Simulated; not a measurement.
# GaPH2+ (quartet): trial inputs and their diagnosis

2 inputs are run for GaPH2+ (quartet) as typed; the log has to tell whether the result can be used and what must change.

Computed with an electronic-structure code, Gaussian basis. Level: the settings change from run to run.

52 further runs of the same task are left out: 16 for a known fault of the program, 17 that didn't finish, 19 set aside as unsound or not needed.

### Step 1. The geometry

The geometry is a PBE0/def2-TZVP stationary point (not a proven minimum) of the parent state, kept for this charge and spin. No spin-orbit coupling is included. 

4 atoms, charge 1, spin multiplicity 4.

Atoms are counted from 1 here; the program's logs count them from 0.

Bond lengths: P1–Ga2 2.322 Å, Ga2–H3 1.571 Å, Ga2–H4 1.571 Å. Angles: P1–Ga2–H3 119.7°, P1–Ga2–H4 119.7°, H3–Ga2–H4 120.7°.

Geometry (Å):

```
P     0.0000    0.0000    1.6372
Ga    0.0000    0.0000   -0.6850
H     0.0000   -1.3650   -1.4625
H     0.0000    1.3650   -1.4625
```

### Step 2. Attempt 1

in.yaml reads:

```yaml
crystal:
  periodic: [false, false, false]
  atoms:
    - {symbol: P, position_ang: [0.000000, 0.000000, 1.637183]}
    - {symbol: Ga, position_ang: [0.000000, 0.000000, -0.685019]}
    - {symbol: H, position_ang: [0.000000, -1.364953, -1.462469]}
    - {symbol: H, position_ang: [0.000000, 1.364953, -1.462469]}
basis:
  gaussian: {orbitals: def2-mTZVP}
total_charge: 1
magnetization: {spin_polarized: false, initial_magnetization: 3}
correlation: {method: sc_nevpt2, electrons: outside_noble_gas, active_space: {window: {electrons: 6, orbitals: 5}}}
```

Run with:

```console
> dft run in.yaml --threads 1 --pin off --events-out ev --progress --plain --max-ram 2393MiB
```

The log of the run:

```text
Functional definition: HF
  name "HF"
  cite "Fock, Z. Phys. 61, 126 (1930) doi:10.1007/BF01340294"
  parent pbe
  exchange = exact_x
  correlation = 0
576 factors; integrals over basis functions are off by at most 6.3e-4 eV
mean field evaluation 1: about -61627.4386 eV, gradient 8.7e0 eV
mean field evaluation 2: about -61627.4408 eV, gradient 8.7e0 eV
mean field evaluation 4: about -61628.5108 eV, gradient 1.9e0 eV
mean field evaluation 8: about -61628.5386 eV, gradient 1.5e-1 eV
mean field -61628.53948987 eV, -2264.8070529281 hartree, gradient 1.5e-6 eV, S^2 3.750000; 0 other end points of the search recorded, 0 dependent functions left out
reference -61628.53948987 eV, -2264.8070529281 hartree; 25, 22 occupied and 39, 42 virtual orbitals, 576 factors
Error: 6 electrons in 5 orbitals form no window around the highest filled level of the reference
```

Run time: 2.4 s. Hardware: 1 thread of AMD EPYC, shared host.

What is wrong: The run stopped with an error. The active window can't be built from these electrons and orbitals. Fix: choose counts that fit the spin, the electrons and the basis.

### Step 3. Attempt 2

in.yaml reads:

```yaml
crystal:
  periodic: [false, false, false]
  atoms:
    - {symbol: P, position_ang: [0.000000, 0.000000, 1.637183]}
    - {symbol: Ga, position_ang: [0.000000, 0.000000, -0.685019]}
    - {symbol: H, position_ang: [0.000000, -1.364953, -1.462469]}
    - {symbol: H, position_ang: [0.000000, 1.364953, -1.462469]}
basis:
  gaussian: {orbitals: cc-pVDZ}
total_charge: 1
magnetization: {spin_polarized: false, initial_magnetization: 3}
correlation: {method: fic_mrcisd_q, electrons: valence, active_space: {window: {electrons: 5, orbitals: 5}, states: [{multiplicity: 4, weights: [1, 1]}], root: 2}}
```

The command is unchanged.

The log of the run:

```text
Error: the active space averages no state 2, counted from zero
```

Wall time 0.07 s (1 thread of AMD EPYC, shared host).

What is wrong: The run was refused. The root asked for lies beyond the states averaged. Fix: average more states or name a lower root.

### Step 4. How the runs ended

```csv
attempt,level,ended,cause,time
1,"NEVPT2(6,5)/def2-mTZVP",stopped by an error,the active window can't be built from these electrons and orbitals,2.4 s
2,"MRCISD+Q(5,5)/cc-pVDZ",refused,the root asked for lies beyond the states averaged,0.07 s
```

1 stopped by an error, 1 refused.
